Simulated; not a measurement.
# Ba: a listed cell, distorted in several ways, part 2 of 2

A set of self-consistent runs on Ba under swapped elements, distortions that keep the symmetry, other functionals, to map its energy surface near the listed cell.

DFT r2SCAN, scalar-relativistic, plane waves, PAW. Earlier steps stand in the parts before.

## Step 6: One element swapped, cell strained: Ba → Ca

input.yaml

```yaml
crystal:
  lattice:
    - [6.2426773358, 0.0, 0.0]
    - [-3.121338668, 5.4063171604, 0.0]
    - [0.0, 0.0, 3.5406588958]
  atoms:
    - { symbol: Ca, position: [0.33333333, 0.66666667, 0.5] }
    - { symbol: Ca, position: [0.66666667, 0.33333333, 0.5] }
basis:
  ecutwfc: 500
kpoints:
  mp_grid: { grid: [9, 9, 12] }
hamiltonian:
  xc: r2scan
scf:
  occupations: { method: gaussian, width: 0.1 }
output:
  forces: true
  stress: true
  eigenvalues: true
```

On the command line:

```sh
$ dft run input.yaml --threads 1 --pin off --max-ram 2560MiB --backend cpu --events-out ev --progress --plain --runs-dir out
```

The log of the run, shortened:

```text
Warning: RAYON_NUM_THREADS=1 ignored (pool sized by the plan → 1); use --threads N
[...]
Pseudopotentials: kind: paw
Pseudopotential: Ca, paw, valence charge 10, recommended cutoff 500 eV (meta_gga), Ca.paw
Functional definition: r2SCAN
[...]
Crystal: 2 atoms, lattice volume = 119.497 Å³
Basis set: ecut = 500 eV, 3061 PW (Γ), exchange–correlation on 192×192×108 points (64 copies of the dense FFT grid, shifted against one another)
Bands: 14, of which v1, the nominal top of the filled ones, is band 10 counted from 1 (9 counted from 0)
Symmetry: 24 space group operations
Space group: P6/mmm (ITA 191), of the structure as read, at distance tolerance 4.9e-5 Å
k-points: 84 of 972
[...]
SCF iter   1: F=—  HF=-3641.643156 eV  |F-HF|=—  |Δ(HF+E_count)|=         —  Δρ=4.35e-3  dr2=3.65e-2  dr2_τ=2.11e-3  ethr=1.77e-3  ⟨swp⟩=6.0  Hψ=7200  notcnv=0
[...]
SCF iter   7: F=-3641.672724 eV  HF=-3641.672724 eV  |F-HF|=6.13e-9  |Δ(HF+E_count)|=   3.35e-7  Δρ=1.92e-6  dr2=3.34e-9  dr2_τ=2.34e-10  ethr=5.00e-10  ⟨swp⟩=7.1  Hψ=6384  notcnv=0
[...]
SCF converged after 7 iterations
Free energy (F): -3641.672724 eV
[...]
E sigma→0 (E₀):  -3641.665099 eV
Entropy (-TS):   -0.015250 eV (-7.625 meV/atom)
Fermi energy:    2.755949 eV
[...]
--- Forces (eV/Å), atoms counted from 1 ---
  atom   1  Ca     0.00000000    -0.00000000     0.00000000
  atom   2  Ca    -0.00000000     0.00000000     0.00000000
[...]
--- Stress (GPa, compression-positive) ---
        0.700353       0.000000       0.000000
        0.000000       0.700353       0.000000
        0.000000       0.000000       0.941245
  P = ⅓ Tr σ = 0.7807 GPa (7.807 kbar)
--- Band table (eV; the first three rows and the last of 84) ---
  k-point 0: bands = ["-41.7350", "-41.7148", "-21.8947", "-21.8947", "-21.7827", "-21.7827", "-21.6841", "-21.6631", "-0.8537", "3.2477", "3.2586", "3.2586", "3.6720", "3.7077"]
[...]
```

Wall time 28 s (1 thread of an x86-64 CPU, shared host); peak memory 0.71 GiB.

## Step 7: Variant: lower_state_search standard, chi_scale 0.3

input.yaml: that of step 6 with these lines changed.

```diff
@@ -16,5 +16,7 @@
   occupations: { method: gaussian, width: 0.1 }
+  lower_state_search: standard
+  initial_density: { chi_scale: 0.3 }
 output:
   forces: true
+  eigenvalues: true
   stress: true
-  eigenvalues: true
```

On the command line:

```sh
$ dft run input.yaml --threads 1 --pin off --max-ram 2560MiB --backend cpu --events-out ev --progress --plain --runs-dir out
```

The log of the run, shortened:

```text
Warning: RAYON_NUM_THREADS=1 ignored (pool sized by the plan → 1); use --threads N
[...]
Pseudopotentials: kind: paw
Pseudopotential: Ca, paw, valence charge 10, recommended cutoff 500 eV (meta_gga), Ca.paw
Functional definition: r2SCAN
[...]
Crystal: 2 atoms, lattice volume = 119.497 Å³
Basis set: ecut = 500 eV, 3061 PW (Γ), exchange–correlation on 192×192×108 points (64 copies of the dense FFT grid, shifted against one another)
Bands: 14, of which v1, the nominal top of the filled ones, is band 10 counted from 1 (9 counted from 0)
Symmetry: 24 space group operations
Space group: P6/mmm (ITA 191), of the structure as read, at distance tolerance 4.9e-5 Å
k-points: 84 of 972
[...]
SCF iter   1: F=-3641.648186 eV  HF=-3641.572489 eV  |F-HF|=7.57e-2  |Δ(HF+E_count)|=         —  Δρ=8.17e-3  dr2=1.20e-1  dr2_τ=2.28e-3  ethr=5.88e-4  ⟨swp⟩=1.0  Hψ=9713  notcnv=0
[...]
SCF iter   8: F=-3641.672724 eV  HF=-3641.672724 eV  |F-HF|=9.92e-9  |Δ(HF+E_count)|=   1.43e-7  Δρ=1.69e-6  dr2=5.08e-9  dr2_τ=1.42e-10  ethr=5.00e-10  ⟨swp⟩=6.7  Hψ=5578  notcnv=0
[...]
SCF converged after 8 iterations
Free energy (F): -3641.672724 eV
[...]
E sigma→0 (E₀):  -3641.665099 eV
Entropy (-TS):   -0.015249 eV (-7.625 meV/atom)
Fermi energy:    2.755952 eV
[...]
--- Forces (eV/Å), atoms counted from 1 ---
  atom   1  Ca    -0.00000000     0.00000000     0.00000000
  atom   2  Ca     0.00000000     0.00000000     0.00000000
[...]
--- Stress (GPa, compression-positive) ---
        0.700278       0.000000       0.000000
        0.000000       0.700278       0.000000
        0.000000       0.000000       0.941294
  P = ⅓ Tr σ = 0.7806 GPa (7.806 kbar)
--- Band table (eV; the first three rows and the last of 84) ---
  k-point 0: bands = ["-41.7350", "-41.7147", "-21.8947", "-21.8947", "-21.7826", "-21.7826", "-21.6840", "-21.6631", "-0.8537", "3.2477", "3.2586", "3.2586", "3.6720", "3.7077"]
[...]
```

Run time: 36 s. Hardware: 1 thread of an x86-64 CPU, shared host; peak memory 0.7 GiB.

| run | ending | energy change | pressure (GPa) | gap (eV) | force (eV/Å) | cycles | time |
| --- | --- | --- | --- | --- | --- | --- | --- |
| step 6 | converged | 0 | 0.8 | 0.00 | 0.00 | 7 | 28 s |
| variant | converged | 0.0 meV/atom | 0.8 | 0.00 | 0.00 | 8 | 36 s |

The changed input (search for lower states and start) leaves the energy the same to the digits printed. Cost: 8 SCF cycles against 7.

## Step 8: Another functional, on a distorted cell: PBEsol

The change: strain xx, yy, zz, yz, xz, xy = -3.4, -3.4, -3.4, +0.0, +0.0, +0.0 %.

input.yaml

```yaml
crystal:
  lattice:
    - [6.7553324055, 0.0, 0.0]
    - [-3.3776662028, 5.8502894741, 0.0]
    - [0.0, 0.0, 3.7748713179]
  atoms:
    - { symbol: Ba, position: [0.33333333, 0.66666667, 0.5] }
    - { symbol: Ba, position: [0.66666667, 0.33333333, 0.5] }
basis:
  ecutwfc: 420
kpoints:
  mp_grid: { grid: [9, 9, 12] }
hamiltonian:
  xc: pbesol
scf:
  occupations: { method: gaussian, width: 0.1 }
output:
  forces: true
  stress: true
  eigenvalues: true
  populations: true
```

On the command line:

```sh
$ dft run input.yaml --threads 1 --pin off --max-ram 2560MiB --backend cpu --events-out ev --progress --plain --runs-dir out
```

The log of the run, shortened:

```text
Warning: RAYON_NUM_THREADS=1 ignored (pool sized by the plan → 1); use --threads N
[...]
Pseudopotentials: kind: paw
Pseudopotential: Ba, paw, valence charge 10, recommended cutoff 420 eV (normal), Ba.paw
Functional definition: PBEsol
[...]
Crystal: 2 atoms, lattice volume = 149.185 Å³
Basis set: ecut = 420 eV, 2941 PW (Γ), exchange–correlation on 96×96×54 points (8 copies of the dense FFT grid, shifted against one another)
Bands: 14, of which v1, the nominal top of the filled ones, is band 10 counted from 1 (9 counted from 0)
Symmetry: 24 space group operations
Space group: P6/mmm (ITA 191), of the structure as read, at distance tolerance 5.3e-5 Å
k-points: 84 of 972
[...]
SCF iter   1: F=—  HF=-11723.683694 eV  |F-HF|=—  |Δ(HF+E_count)|=         —  Δρ=1.37e-3  dr2=2.46e-3  ethr=1.77e-3  ⟨swp⟩=6.5  Hψ=7814  notcnv=0
[...]
SCF iter   7: F=-11723.684760 eV  HF=-11723.684760 eV  |F-HF|=7.66e-10  |Δ(HF+E_count)|=   5.89e-8  Δρ=2.06e-6  dr2=1.37e-8  ethr=5.00e-10  ⟨swp⟩=5.7  Hψ=5873  notcnv=0
[...]
SCF converged after 7 iterations
Free energy (F): -11723.684760 eV
[...]
E sigma→0 (E₀):  -11723.670106 eV
Entropy (-TS):   -0.029308 eV (-14.654 meV/atom)
Fermi energy:    4.268675 eV
[...]
--- Forces (eV/Å), atoms counted from 1 ---
  atom   1  Ba     0.00000000    -0.00000000    -0.00000000
  atom   2  Ba    -0.00000000     0.00000000     0.00000000
[...]
--- Stress (GPa, compression-positive) ---
       -0.048454      -0.000000      -0.000000
       -0.000000      -0.048454      -0.000000
       -0.000000      -0.000000      -0.163809
  P = ⅓ Tr σ = -0.0869 GPa (-0.869 kbar)
--- Band table (eV; the first three rows and the last of 84) ---
  k-point 0: bands = ["-24.9001", "-24.7967", "-10.3316", "-10.3316", "-9.8071", "-9.8071", "-9.5102", "-9.4015", "2.0224", "4.3106", "4.6290", "5.0592", "5.0592", "5.4664"]
[...]
--- Löwdin populations: 2 sites ---
  site symbol       q [e]
     0     Ba      8.9786
     1     Ba      8.9786
  spilling = 0.102138 (of n_electrons = 20.000000)
```

Wall time 22 s (1 thread of an x86-64 CPU, shared host); peak memory 0.47 GiB.

Per atom:

| atom | Löwdin electrons |
| --- | --- |
| Ba1 | 8.98 |
| Ba2 | 8.98 |

The Löwdin counts miss 2.04 of the 20 electrons, which the atomic orbitals do not span, so they are no charges.

## Step 9: A distortion that keeps the symmetry

What differs from the listed cell: strain xx, yy, zz, yz, xz, xy = -1.9, -1.9, -0.4, +0.0, +0.0, +0.0 %.

input.yaml

```yaml
crystal:
  lattice:
    - [6.861882507, 0.0, 0.0]
    - [-3.4309412536, 5.9425645688, 0.0]
    - [0.0, 0.0, 3.893052285]
  atoms:
    - { symbol: Ba, position: [0.33333333, 0.66666667, 0.5] }
    - { symbol: Ba, position: [0.66666667, 0.33333333, 0.5] }
basis:
  ecutwfc: 500
kpoints:
  mp_grid: { grid: [9, 9, 12] }
hamiltonian:
  xc: r2scan
scf:
  occupations: { method: gaussian, width: 0.1 }
output:
  forces: true
  stress: true
  eigenvalues: true
```

On the command line:

```sh
$ dft run input.yaml --threads 1 --pin off --max-ram 2560MiB --backend cpu --events-out ev --progress --plain --runs-dir out
```

The log of the run, shortened:

```text
Warning: RAYON_NUM_THREADS=1 ignored (pool sized by the plan → 1); use --threads N
[...]
Pseudopotentials: kind: paw
Pseudopotential: Ba, paw, valence charge 10, recommended cutoff 500 eV (meta_gga), Ba.paw
Functional definition: r2SCAN
[...]
Crystal: 2 atoms, lattice volume = 158.748 Å³
Basis set: ecut = 500 eV, 4023 PW (Γ), exchange–correlation on 216×216×120 points (64 copies of the dense FFT grid, shifted against one another)
Bands: 14, of which v1, the nominal top of the filled ones, is band 10 counted from 1 (9 counted from 0)
Symmetry: 24 space group operations
Space group: P6/mmm (ITA 191), of the structure as read, at distance tolerance 5.4e-5 Å
k-points: 84 of 972
[...]
SCF iter   1: F=—  HF=-11927.308644 eV  |F-HF|=—  |Δ(HF+E_count)|=         —  Δρ=3.59e-3  dr2=3.59e-2  dr2_τ=2.83e-3  ethr=1.77e-3  ⟨swp⟩=6.5  Hψ=7878  notcnv=0
[...]
SCF iter   7: F=-11927.423511 eV  HF=-11927.423511 eV  |F-HF|=1.04e-7  |Δ(HF+E_count)|=   5.30e-6  Δρ=4.67e-6  dr2=9.26e-8  dr2_τ=4.35e-10  ethr=5.00e-10  ⟨swp⟩=4.8  Hψ=7098  notcnv=0
[...]
SCF converged after 7 iterations
Free energy (F): -11927.423511 eV
[...]
E sigma→0 (E₀):  -11927.409594 eV
Entropy (-TS):   -0.027833 eV (-13.917 meV/atom)
Fermi energy:    4.075679 eV
[...]
--- Forces (eV/Å), atoms counted from 1 ---
  atom   1  Ba    -0.00000000    -0.00000000     0.00000000
  atom   2  Ba     0.00000000    -0.00000000     0.00000000
[...]
--- Stress (GPa, compression-positive) ---
        0.307159       0.000000      -0.000000
       -0.000000       0.307159       0.000000
       -0.000000       0.000000      -0.436344
  P = ⅓ Tr σ = 0.0593 GPa (0.593 kbar)
--- Band table (eV; the first three rows and the last of 84) ---
  k-point 0: bands = ["-26.2597", "-26.1692", "-11.2984", "-11.2984", "-10.8381", "-10.8381", "-10.5871", "-10.4864", "1.7871", "4.4159", "4.7438", "4.9227", "4.9227", "5.2738"]
[...]
```

Wall time 42 s (1 thread of an x86-64 CPU, shared host); peak memory 0.9 GiB.

## Step 10: All points side by side

What follows sums up all 2 parts.

| step | case | energy (meV/atom) | pressure (GPa) | largest force (eV/Å) | gap on the mesh (eV) |
| --- | --- | --- | --- | --- | --- |
| 3 | one element swapped, cell strained: Ba → Be | n/a | -12.9 | 0.00 | 0.00 |
| 4 | a change within the space group | +0.0 | 0.1 | 0.00 | 0.00 |
| 6 | one element swapped, cell strained: Ba → Ca | n/a | 0.8 | 0.00 | 0.00 |
| 8 | another functional, on a distorted cell: PBEsol | n/a | -0.1 | 0.00 | 0.00 |
| 9 | a distortion that keeps the symmetry | +4.4 | 0.1 | 0.00 | 0.00 |

Energies are counted from step 4, with the smearing taken to zero. Other atoms or functionals have another zero of energy (n/a). A gap of 0.00 means none on the mesh at this level.

What this shows: The distorted cells of the listed formula and level show no gap on the mesh.
